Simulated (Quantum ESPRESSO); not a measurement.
**CrClO under changes of volume**

One of the cells (16.348 Å³/atom); the others are scaled copies at fixed shape and fractional positions:

```
Cr Cl O
1.0
     3.19008    0.00000    0.00000
     0.00000    3.86656    0.00000
     0.00000    0.00000    7.95246
Cr Cl O
2 2 2
Direct
  0.50000 0.50000 0.89396
  0.00000 0.00000 0.10604
  0.50000 0.00000 0.31858
  0.00000 0.50000 0.68142
  0.00000 0.50000 0.05218
  0.50000 0.00000 0.94782
```

The cell is a database's computed one.

- Program: Quantum ESPRESSO 7.5
- Functional: PBEsol
- Potentials or basis: GBRV 1.5 PBEsol
- Cutoff: 612 eV
- Density cutoff: 4898 eV
- k mesh: 8 × 7 × 4
- Occupations: fermi-dirac, width 0.05 eV
- Spin: collinear spin, ferromagnetic start
- Starting moments: [3.0, 3.0, 0.0, 0.0, 0.0, 0.0] μB

```tsv
volume (Å³/atom)	energy over the lowest point (meV/atom)	pressure (GPa)	gap on the mesh (eV)	largest force (eV/Å)
15.368	?	?	?	?
15.694	2.21	2.3	0.58	0.177
16.021	0.00	-0.2	0.56	0.063
16.348	2.68	-2.5	0.53	0.241
16.675	9.75	-4.5	0.50	0.426
17.002	20.71	-6.3	0.48	0.596
17.329	35.19	-7.9	0.46	0.754
```

What does the run at 15.368 Å³/atom give?

Energy over the lowest point 9.90 meV/atom; pressure 5.1 GPa; gap on the mesh 0.61 eV; largest force 0.413 eV/Å.

Worked out: A Birch-Murnaghan fit of order 3 (a polynomial in V^(-2/3)) to the other rows has its minimum at 16.00 Å³/atom with B0 = V·E''(V) = 118 GPa and B' = 4.5 at fixed shape and positions, which overstates the stiffness. It gives 9.86 meV/atom at 15.368 Å³/atom, against the run's 9.90, and -dE/dV = 5.2 GPa, against 5.1. A straight line through the other rows of the gap, of slope -1.25 eV per unit of ln V, extrapolates to 0.61 eV, against the run's 0.61.

Energies are extrapolated to zero smearing.

Run times: 7 timed runs behind this (PBEsol single point; inputs of 6 atoms) needed 3.1 to 4 min of wall time each (median 3.7 min), on 2 MPI ranks of Arm Neoverse V1. Launch command: `OMP_NUM_THREADS=1 mpirun -n 2 pw.x -nk 2 -in pw.in > pw.out`. The hosts were shared, so the times are rough.
